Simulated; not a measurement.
# C₃H₉NSi: one molecule under many settings, part 2 of 2

Gaussian basis; the settings change from run to run. The steps go on from the part before.

**9. B97/6-31G**

Options: a grid of angular degree 11.

in.yaml reads:

```yaml
crystal:
  periodic: [false, false, false]
  atoms:
    - {symbol: C, position_ang: [-1.348328, -0.500414, 0.431480]}
    - {symbol: C, position_ang: [0.113274, -0.320099, 0.692163]}
    - {symbol: N, position_ang: [0.511095, -0.803829, 1.917262]}
    - {symbol: C, position_ang: [0.947994, 0.308226, -0.158729]}
    - {symbol: Si, position_ang: [0.469774, 1.074948, -1.761861]}
    - {symbol: H, position_ang: [-1.640547, -0.099193, -0.537888]}
    - {symbol: H, position_ang: [-1.615920, -1.562074, 0.450157]}
    - {symbol: H, position_ang: [-1.937349, 0.002023, 1.204116]}
    - {symbol: H, position_ang: [1.501232, -0.889829, 2.073664]}
    - {symbol: H, position_ang: [-0.037210, -1.543572, 2.321755]}
    - {symbol: H, position_ang: [1.994007, 0.382157, 0.135607]}
    - {symbol: H, position_ang: [1.688884, 1.635671, -2.405118]}
    - {symbol: H, position_ang: [-0.518848, 2.184371, -1.617635]}
    - {symbol: H, position_ang: [-0.140955, 0.102616, -2.716274]}
basis:
  gaussian: {orbitals: 6-31G, final_grid: {core_spheres: 5, valence_spheres: 4, degree: 11}}
hamiltonian: {xc: {name: B97}}
output: {forces: true}
```

On the command line:

```
dft run in.yaml --threads 4 --pin off --events-out ev --progress --plain --max-ram 10444MiB
```

Output, shortened:

```text
Functional definition: B97
  name "B97"
  cite "Becke, J. Chem. Phys. 107, 8554 (1997) doi:10.1063/1.475007"
[...]
      + integral(e_c_pw_opposite_spin*poly(b97_u_opposite, cos0, cos1, cos2))
941 factors; integrals over basis functions are off by at most 2.0e-4 eV
[...]
mean field -12619.72551429 eV, -463.7663586931 hartree, gradient 6.2e-5 eV, S^2 0.000000; 0 other end points of the search recorded, 0 dependent functions left out
[...]
reference -12619.72554549 eV, -463.7663598395 hartree; 24, 24 occupied and 43, 43 virtual orbitals, 941 factors
Total energy: -12619.72554549 eV, -463.7663598395 hartree
Atom 0 at    -1.348328    -0.500414     0.431480 Å, force    -0.391009     0.038360    -0.131673 eV/Å
Atom 1 at     0.113274    -0.320099     0.692163 Å, force    -0.271989     0.210270    -0.070346 eV/Å
[...]
Atom 4 at     0.469774     1.074948    -1.761861 Å, force     0.030168     0.184976    -0.347120 eV/Å
Atom 5 at    -1.640547    -0.099193    -0.537888 Å, force    -0.191203     0.007963    -0.108368 eV/Å
Atom 6 at    -1.615920    -1.562074     0.450157 Å, force    -0.054072    -0.186833     0.078874 eV/Å
Atom 7 at    -1.937349     0.002023     1.204116 Å, force    -0.090036     0.004368     0.173631 eV/Å
Atom 8 at     1.501232    -0.889829     2.073664 Å, force     0.222009     0.139118     0.255500 eV/Å
Atom 9 at    -0.037210    -1.543572     2.321755 Å, force    -0.147431    -0.060342     0.274630 eV/Å
Atom 10 at     1.994007     0.382157     0.135607 Å, force     0.200996     0.116108    -0.086801 eV/Å
Atom 11 at     1.688884     1.635671    -2.405118 Å, force     0.266390     0.136403    -0.157252 eV/Å
Atom 12 at    -0.518848     2.184371    -1.617635 Å, force    -0.190801     0.284869    -0.017197 eV/Å
Atom 13 at    -0.140955     0.102616    -2.716274 Å, force    -0.101953    -0.188349    -0.277352 eV/Å
Dipole moment:    -0.049350    -0.479094     0.436452 e Å
```

Run time: 1.3 s. Hardware: 4 threads, shared host.

Largest force 0.716 eV/Å, dipole 3.12 D.

**10. HSE06/def2-mTZVPP**

Options: unrestricted orbitals, atoms shaken by 0.08 Å, D3(BJ) dispersion, high accuracy.

in.yaml reads:

```yaml
crystal:
  periodic: [false, false, false]
  atoms:
    - {symbol: C, position_ang: [-1.539369, -0.461751, 0.456214]}
    - {symbol: C, position_ang: [0.002924, -0.355816, 0.648302]}
    - {symbol: N, position_ang: [0.554421, -0.743826, 1.944631]}
    - {symbol: C, position_ang: [0.815450, 0.355196, -0.059127]}
    - {symbol: Si, position_ang: [0.419221, 1.140350, -1.708156]}
    - {symbol: H, position_ang: [-1.537574, -0.083467, -0.591196]}
    - {symbol: H, position_ang: [-1.657937, -1.706941, 0.510652]}
    - {symbol: H, position_ang: [-1.954769, 0.120722, 1.335836]}
    - {symbol: H, position_ang: [1.455435, -0.942117, 2.082284]}
    - {symbol: H, position_ang: [-0.100158, -1.393083, 2.405760]}
    - {symbol: H, position_ang: [1.920893, 0.349640, 0.140907]}
    - {symbol: H, position_ang: [1.720183, 1.501114, -2.356267]}
    - {symbol: H, position_ang: [-0.524322, 2.260637, -1.675343]}
    - {symbol: H, position_ang: [-0.142974, 0.167717, -2.619252]}
basis:
  gaussian: {orbitals: def2-mTZVPP}
magnetization: {spin_polarized: true, initial_magnetization: 0}
hamiltonian: {xc: {name: HSE06}, dispersion: d3bj}
accuracy: high
output: {forces: true}
```

Launched as before.

Output, shortened:

```text
Functional definition: HSE06
  name "HSE06"
  cite "Heyd, Scuseria & Ernzerhof, J. Chem. Phys. 118, 8207 (2003) doi:10.1063/1.1564060"
  cite "Krukau, Vydrov, Izmaylov & Scuseria, J. Chem. Phys. 125, 224106 (2006) doi:10.1063/1.2404663"
  cite "Heyd & Scuseria, J. Chem. Phys. 120, 7274 (2004) doi:10.1063/1.1668634"
  cite "Ernzerhof & Perdew, J. Chem. Phys. 109, 3313 (1998) doi:10.1063/1.476928"
  cite "Perdew, Burke & Ernzerhof, Phys. Rev. Lett. 77, 3865 (1996) doi:10.1103/PhysRevLett.77.3865"
  parent pbe
[...]
  # The whole range is PBE's own exchange, as in plane waves. The composition of these papers is wPBEh.
[...]
3390 factors; integrals over basis functions are off by at most 2.0e-8 eV
119 factors; integrals over basis functions are off by at most 1.9e-9 eV
[...]
Atom 4 at     0.419221     1.140350    -1.708156 Å, force     0.946164    -0.255898     0.306357 eV/Å
Atom 5 at    -1.537574    -0.083467    -0.591196 Å, force    -1.516560    -0.227746     0.848200 eV/Å
Atom 6 at    -1.657937    -1.706941     0.510652 Å, force    -0.570413     3.513139    -0.190331 eV/Å
Atom 7 at    -1.954769     0.120722     1.335836 Å, force    -0.259465    -0.785703    -1.497534 eV/Å
Atom 8 at     1.455435    -0.942117     2.082284 Å, force     4.255055    -0.893784     0.099077 eV/Å
Atom 9 at    -0.100158    -1.393083     2.405760 Å, force     1.007746     0.350029    -0.076920 eV/Å
Atom 10 at     1.920893     0.349640     0.140907 Å, force    -1.167955     0.121675     0.265141 eV/Å
Atom 11 at     1.720183     1.501114    -2.356267 Å, force    -0.177877     0.254487     0.154865 eV/Å
Atom 12 at    -0.524322     2.260637    -1.675343 Å, force    -0.160862     0.444218     0.086525 eV/Å
Atom 13 at    -0.142974     0.167717    -2.619252 Å, force    -0.521125    -0.584717    -0.554466 eV/Å
Dipole moment:    -0.056679    -0.329164     0.333651 e Å
```

It took 15 s on 4 threads, shared host; peak memory 1.1 GiB.

Largest force 7.637 eV/Å, dipole 2.27 D, ⟨S²⟩ 0.000.

**11. The runs in one table**

```csv
level,charge,multiplicity,geometry,functions,energy (eV),time
B97M-V/def2-SVPD,0,1,shaken,176,-12607.284,7.5 s
revPBE0/def2-TZVPP,0,1,relaxed,292,-12623.658,7 s
wB97M-V/def2-SVP,0,3,relaxed,119,-12611.699,12 s
SVWN5/aug-cc-pVTZ,0,1,relaxed,441,-12552.851,4.5 s
r2SCAN50/ANO-RCC-VTZP,0,1,relaxed,280,-12641.366,19 s
LC-wPBE/6-31G*,0,1,relaxed,97,-12618.869,1.4 s
PBE/cc-pVDZ,0,1,scaled,119,-12603.436,5.5 s
B97/6-31G,0,1,relaxed,67,-12619.726,1.3 s
HSE06/def2-mTZVPP,0,1,shaken,153,-12615.767,15 s
```

**12. Outcome**

This closing draws on all 2 parts.

```
                                         quantity                        value
                                             runs                            9
                                         quickest             B97/6-31G, 1.3 s
                                          slowest  r2SCAN50/ANO-RCC-VTZP, 19 s
spread of total energies, same state and geometry                      88.5 eV
                  dipole, same state and geometry               3.05 to 3.15 D
```

What this shows: r2SCAN50/ANO-RCC-VTZP took 15 times as long as B97/6-31G. The jobs differ in tasks and options as well as level. The totals spread over 89 eV; they can't be compared across methods or bases. Some of these runs are scalar-relativistic and others not, which shifts the totals of all-electron atoms past neon by eV; core potentials, where a basis has them, take the core out of the total altogether. At the PBE0-D4/def2-TZVP geometry and in the same state, runs without warnings or point charges leave forces up to 0.72 eV/Å (B97/6-31G), against 7.6 eV/Å where the atoms were moved. At that geometry and state the dipole changes by 3 % between the lowest and highest value.
